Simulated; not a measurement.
**A workflow on PbS (SMILES [S][Pb])**

Wanted: a structure relaxation (singlet PbS, RPBE/def2-SV(P)), then the harmonic vibrations (singlet PbS, RPBE/def2-SV(P)), then a single-point energy (singlet PbS, revPBE/def2-SVP), then the energy (doublet PbS+, U-revPBE/def2-SVP), then a geometry optimisation (doublet PbS+, URPBE/def2-SV(P)) of PbS. 

Program for the calculation: unnamed code.

**What was measured.**

Huber and Herzberg, Constants of Diatomic Molecules quotes, for the gas: bond length 2.28686 Å; harmonic wavenumber 429.4 cm⁻¹.

The runs below are set against these values where they give the same quantity.

## (1) The molecule

PbS: 2 atoms, total charge 0, spin state singlet. As SMILES, `[S][Pb]`. All atoms were displaced at random from a relaxed shape. The run starts from this shape.

Bond lengths: S1–Pb2 2.256 Å.

## (2) A structure relaxation at RPBE/def2-SV(P) (core potential) (run 1)

The input, in.yaml:

```yaml
basis:
  gaussian: {orbitals: def2-SV_P_.json}
crystal:
  periodic: [false, false, false]
  atoms:
    - {symbol: S, position_ang: [0.019100, -0.053623, 0.047711]}
    - {symbol: Pb, position_ang: [0.019005, 0.092467, 2.298768]}
total_charge: 0
hamiltonian: {xc: {name: RPBE}}
relax: {}
```

The basis set def2-SV(P) is read from a file made from the Basis Set Exchange's data (not shown).

Started as:

```bash
$ dft run in.yaml --threads 1 --pin off --max-ram 2610MiB --events-out events.jsonl --progress --plain --runs-dir runs
```

The program printed, cut to the lines that bear on the results:

```text
Warning: RAYON_NUM_THREADS=1 ignored (pool sized by the plan → 1); use --threads N
[...]
Functional definition: RPBE
  name "RPBE"
[...]
501 factors; their error is unknown
[...]
mean field -16082.84839341 eV, -591.0337771116 hartree, gradient 6.6e-6 eV, S^2 0.000000; 0 other end points of the search recorded, 0 dependent functions left out
[...]
reference -16082.84841707 eV, -591.0337779812 hartree; 19, 19 occupied and 25, 25 virtual orbitals, 501 factors
relax step   1: F+E_penalty+E_count = -16082.84839341 eV  Δ(F+E_penalty+E_count) = +0.000e0 eV  max|allowed force component| = 2.037e0 eV/Å  Δτ_max = 0.0000 Å  (25 SCF iters, accepted)
[...]
relax step   3: F+E_penalty+E_count = -16082.94055486 eV  Δ(F+E_penalty+E_count) = -1.182e-2 eV  max|allowed force component| = 4.314e-2 eV/Å  Δτ_max = 0.0201 Å  (24 SCF iters, accepted)
[...]
relax step   4: F+E_penalty+E_count = -16082.94060771 eV  Δ(F+E_penalty+E_count) = -5.285e-5 eV  max|allowed force component| = 4.543e-5 eV/Å  Δτ_max = 0.0012 Å  (24 SCF iters, accepted)
501 factors; their error is unknown
mean field -16082.94060771 eV, -591.0371659248 hartree, gradient 7.2e-5 eV, S^2 0.000000; 1 other end points of the search recorded, 0 dependent functions left out
[...]
reference -16082.94063131 eV, -591.0371667921 hartree; 19, 19 occupied and 25, 25 virtual orbitals, 501 factors
Total energy: -16082.94063131 eV, -591.0371667921 hartree
Atom 0 at     0.019102    -0.056738    -0.000285 Å, force     0.000000    -0.000003    -0.000045 eV/Å
Atom 1 at     0.019003     0.095582     2.346764 Å, force    -0.000000     0.000003     0.000045 eV/Å
Dipole moment:    -0.000033     0.050046     0.771148 e Å
```

It took 3.3 s on 1 thread of Arm Neoverse V2, shared host; peak memory 0.098 GiB.

The path in brief:

```tsv
step	energy from the first frame kept (eV)	largest force (eV/Å)
1	0.0000	2.0411
2	-0.0803	0.6150
3	-0.0922	0.0432
4	-0.0922	0.0000
```

After the run. Bond lengths: S1–Pb2 2.352 Å.

## (3) The harmonic vibrations at RPBE/def2-SV(P) (core potential) (run 2)

The input, job.yaml:

```yaml
crystal:
  periodic: [false, false, false]
  atoms:
    - {symbol: S, position_ang: [0.019102, -0.056738, -0.000285]}
    - {symbol: Pb, position_ang: [0.019003, 0.095582, 2.346764]}
basis:
  gaussian:
    orbitals: def2-SV_P_.json
hamiltonian:
  xc: {name: RPBE}
phonons:
  amplitude: 0.01
```

The basis set def2-SV(P) is read from a file made from the Basis Set Exchange's data (not shown).

Started as:

```bash
$ dft run job.yaml --threads 1 --pin off --max-ram 2610MiB --events-out events.jsonl --progress --plain --runs-dir runs
```

The program printed:

```text
Warning: RAYON_NUM_THREADS=1 ignored (pool sized by the plan → 1); use --threads N
[... 6 lines left out ...]
501 factors; their error is unknown
[... 14 lines left out ...]
501 factors; their error is unknown
[... 10 lines left out ...]
501 factors; their error is unknown
[... 9 lines left out ...]
501 factors; their error is unknown
[... 5 lines left out ...]
501 factors; their error is unknown
[... 4 lines left out ...]
501 factors; their error is unknown
[... 4 lines left out ...]
501 factors; their error is unknown
[... 4 lines left out ...]
501 factors; their error is unknown
[... 5 lines left out ...]
501 factors; their error is unknown
[... 4 lines left out ...]
501 factors; their error is unknown
[... 6 lines left out ...]
Dipole moment:    -0.000033     0.050046     0.771150 e Å
Vibrations: 414.85 cm⁻¹, zero-point energy 0.025718 eV
```

Run time: 6 s. Hardware: 1 thread of Arm Neoverse V2, shared host; peak memory 0.1 GiB.

## (4) The energy at revPBE/def2-SVP (core potential) (run 3)

The input, molecule.yaml:

```yaml
crystal:
  periodic: [false, false, false]
  atoms:
    - {symbol: S, position_ang: [0.019102, -0.056738, -0.000285]}
    - {symbol: Pb, position_ang: [0.019003, 0.095582, 2.346764]}
basis:
  gaussian: {orbitals: def2-SVP}
hamiltonian: {xc: {name: revPBE}}
output: {orbitals: {seedname: orbitals}}
```

Started as:

```bash
$ dft run molecule.yaml --threads 1 --pin off --max-ram 2610MiB --events-out events.jsonl --progress --plain --runs-dir runs
```

The program printed:

```text
Warning: RAYON_NUM_THREADS=1 ignored (pool sized by the plan → 1); use --threads N
Functional definition: revPBE
  name "revPBE"
  parameter kappa = 1.245
  parameter beta = 0.06672455060314922
  exchange = pbe_x(kappa = kappa, mu = beta*pi^2/3)
  correlation = pbe_c(beta = beta)
501 factors; their error is unknown
mean field evaluation 1: about -16077.2988 eV, gradient 3.2e1 eV
mean field evaluation 2: about -15999.2670 eV, gradient 1.1e2 eV
mean field evaluation 4: about -16081.6270 eV, gradient 2.1e0 eV
mean field evaluation 8: about -16081.6429 eV, gradient 1.0e-1 eV
mean field evaluation 16: about -16081.6214 eV, gradient 1.8e-5 eV
mean field -16081.62141808 eV, -590.9886866000 hartree, gradient 1.8e-5 eV, S^2 0.000000; 0 other end points of the search recorded, 0 dependent functions left out
reference -16081.62144737 eV, -590.9886876764 hartree; 19, 19 occupied and 25, 25 virtual orbitals, 501 factors
Total energy: -16081.62144737 eV, -590.9886876764 hartree
```

It took 0.52 s on 1 thread of Arm Neoverse V2, shared host.

## (5) The doublet cation: a single-point energy at U-revPBE/def2-SVP (core potential) (run 4)

The input, run.yaml:

```yaml
crystal:
  periodic: [false, false, false]
  atoms:
    - {symbol: S, position_ang: [0.019102, -0.056738, -0.000285]}
    - {symbol: Pb, position_ang: [0.019003, 0.095582, 2.346764]}
basis:
  gaussian: {orbitals: def2-SVP}
total_charge: 1
magnetization: {spin_polarized: true, initial_magnetization: 1}
hamiltonian: {xc: {name: revPBE}}
```

Started as:

```bash
$ dft run run.yaml --threads 1 --pin off --max-ram 2610MiB --events-out events.jsonl --progress --plain --runs-dir runs
```

The program printed, cut to the lines that bear on the results:

```text
Warning: RAYON_NUM_THREADS=1 ignored (pool sized by the plan → 1); use --threads N
[... 6 set-up lines as earlier in the session ...]
501 factors; their error is unknown
mean field evaluation 1: about -16061.7438 eV, gradient 3.6e1 eV
mean field evaluation 2: about -15952.5349 eV, gradient 9.3e1 eV
mean field evaluation 4: about -16072.5753 eV, gradient 5.3e0 eV
mean field evaluation 8: about -16072.7955 eV, gradient 6.8e-2 eV
mean field evaluation 16: about -16072.7955 eV, gradient 3.1e-5 eV
mean field evaluation 32: about -16072.0578 eV, gradient 5.2e0 eV
mean field evaluation 64: about -16072.7955 eV, gradient 3.2e-6 eV
mean field -16072.79549340 eV, -590.6643398505 hartree, gradient 3.2e-6 eV, S^2 0.754927; 6 other end points of the search recorded, 0 dependent functions left out
reference -16072.79552675 eV, -590.6643410759 hartree; 19, 18 occupied and 25, 26 virtual orbitals, 501 factors
Total energy: -16072.79552675 eV, -590.6643410759 hartree
```

Wall time 3.6 s (1 thread of Arm Neoverse V2, shared host); peak memory 0.11 GiB.

## (6) The doublet cation: a structure relaxation at URPBE/def2-SV(P) (core potential) (run 5)

The input, molecule.yaml:

```yaml
crystal:
  periodic: [false, false, false]
  atoms:
    - {symbol: S, position_ang: [0.019102, -0.056738, -0.000285]}
    - {symbol: Pb, position_ang: [0.019003, 0.095582, 2.346764]}
basis:
  gaussian:
    orbitals: def2-SV_P_.json
total_charge: 1
magnetization:
  spin_polarized: true
  initial_magnetization: 1
hamiltonian:
  xc: {name: RPBE}
relax: {}
```

The basis set def2-SV(P) is read from a file made from the Basis Set Exchange's data (not shown).

Started as:

```bash
$ dft run molecule.yaml --threads 1 --pin off --max-ram 2610MiB --events-out events.jsonl --progress --plain --runs-dir runs
```

The program printed, cut to the lines that bear on the results:

```text
Warning: RAYON_NUM_THREADS=1 ignored (pool sized by the plan → 1); use --threads N
[...]
[... 2 set-up lines as earlier in the session ...]
[...]
501 factors; their error is unknown
[...]
mean field -16074.12183855 eV, -590.7130821357 hartree, gradient 1.5e-5 eV, S^2 0.755026; 6 other end points of the search recorded, 0 dependent functions left out
[...]
reference -16074.12186532 eV, -590.7130831192 hartree; 19, 18 occupied and 25, 26 virtual orbitals, 501 factors
relax step   1: F+E_penalty+E_count = -16074.12183855 eV  Δ(F+E_penalty+E_count) = +0.000e0 eV  max|allowed force component| = 2.774e0 eV/Å  Δτ_max = 0.0000 Å  (153 SCF iters, accepted)
[...]
relax step   3: F+E_penalty+E_count = -16074.34741742 eV  Δ(F+E_penalty+E_count) = -2.420e-2 eV  max|allowed force component| = 7.079e-2 eV/Å  Δτ_max = 0.0317 Å  (31 SCF iters, accepted)
[...]
relax step   4: F+E_penalty+E_count = -16074.34765201 eV  Δ(F+E_penalty+E_count) = -2.346e-4 eV  max|allowed force component| = 5.839e-3 eV/Å  Δτ_max = 0.0030 Å  (28 SCF iters, accepted)
501 factors; their error is unknown
[...]
mean field -16074.34765201 eV, -590.7213806273 hartree, gradient 5.1e-5 eV, S^2 0.758332; 11 other end points of the search recorded, 0 dependent functions left out
[...]
reference -16074.34767900 eV, -590.7213816190 hartree; 19, 18 occupied and 25, 26 virtual orbitals, 501 factors
Total energy: -16074.34767900 eV, -590.7213816190 hartree
Atom 0 at     0.019106    -0.062642    -0.091254 Å, force    -0.000000     0.000379     0.005839 eV/Å
Atom 1 at     0.018999     0.101486     2.437733 Å, force     0.000000    -0.000379    -0.005839 eV/Å
Dipole moment:    -0.000014     0.021179     0.326345 e Å
```

It took 12 s on 1 thread of Arm Neoverse V2, shared host; peak memory 0.12 GiB.

Steps, from the record of the run:

```tsv
step	energy from the first frame kept (eV)	largest force (eV/Å)
1	0.0000	2.7799
2	-0.2014	0.6668
3	-0.2256	0.0709
4	-0.2258	0.0059
```

After the run. Bond lengths: S1–Pb2 2.534 Å.

## (7) Summary of results

| quantity | value |
| --- | --- |
| run 1, RPBE/def2-SV(P): total energy at the end | -591.03717 Eh |
| run 1, RPBE/def2-SV(P): dipole moment | 3.71 D |
| run 1, RPBE/def2-SV(P): bond length | 2.352 Å |
| run 2, RPBE/def2-SV(P): largest force on an atom | 0.000 eV/Å |
| run 2, RPBE/def2-SV(P): harmonic wavenumber | 415 cm⁻¹ |
| run 2, RPBE/def2-SV(P): zero-point energy | 2.5 kJ/mol |
| run 3, revPBE/def2-SVP: total energy | -590.98869 Eh |
| run 3, revPBE/def2-SVP: HOMO energy | -5.76 eV |
| run 3, revPBE/def2-SVP: LUMO energy | -2.95 eV |
| run 3, revPBE/def2-SVP: HOMO–LUMO gap | 2.81 eV |
| doublet cation, run 4: total energy | -590.66434 Eh |
| doublet cation, run 4: ⟨S²⟩ | 0.755 |
| doublet cation, run 5: total energy at the end | -590.72138 Eh |
| doublet cation, run 5: bond length | 2.534 Å |
| doublet cation, run 5: ⟨S²⟩ | 0.758 |
| vertical ionisation energy (to the doublet cation), revPBE/def2-SVP | 8.826 eV |
| adiabatic ionisation energy (to the doublet cation, no zero-point term), RPBE/def2-SV(P) | 8.593 eV |

**Reading.** At revPBE/def2-SVP: removing an electron at fixed nuclei costs 8.83 eV (204 kcal/mol). −ε(HOMO) before ionisation, 5.76 eV, is 3.06 eV below this ionisation energy. At RPBE/def2-SV(P): the adiabatic ionisation energy (to the doublet cation, no zero-point term) is 8.59 eV (829 kJ/mol). The optimisation (run 1, RPBE/def2-SV(P)) took 3 steps and changed the energy by -0.092 eV. The one mode is real, so the shape is a minimum at this level. At RPBE/def2-SV(P): The measured harmonic wavenumber is 429 cm⁻¹ (Huber and Herzberg, Constants of Diatomic Molecules); the computed value is 15 cm⁻¹ (3 %) too low.
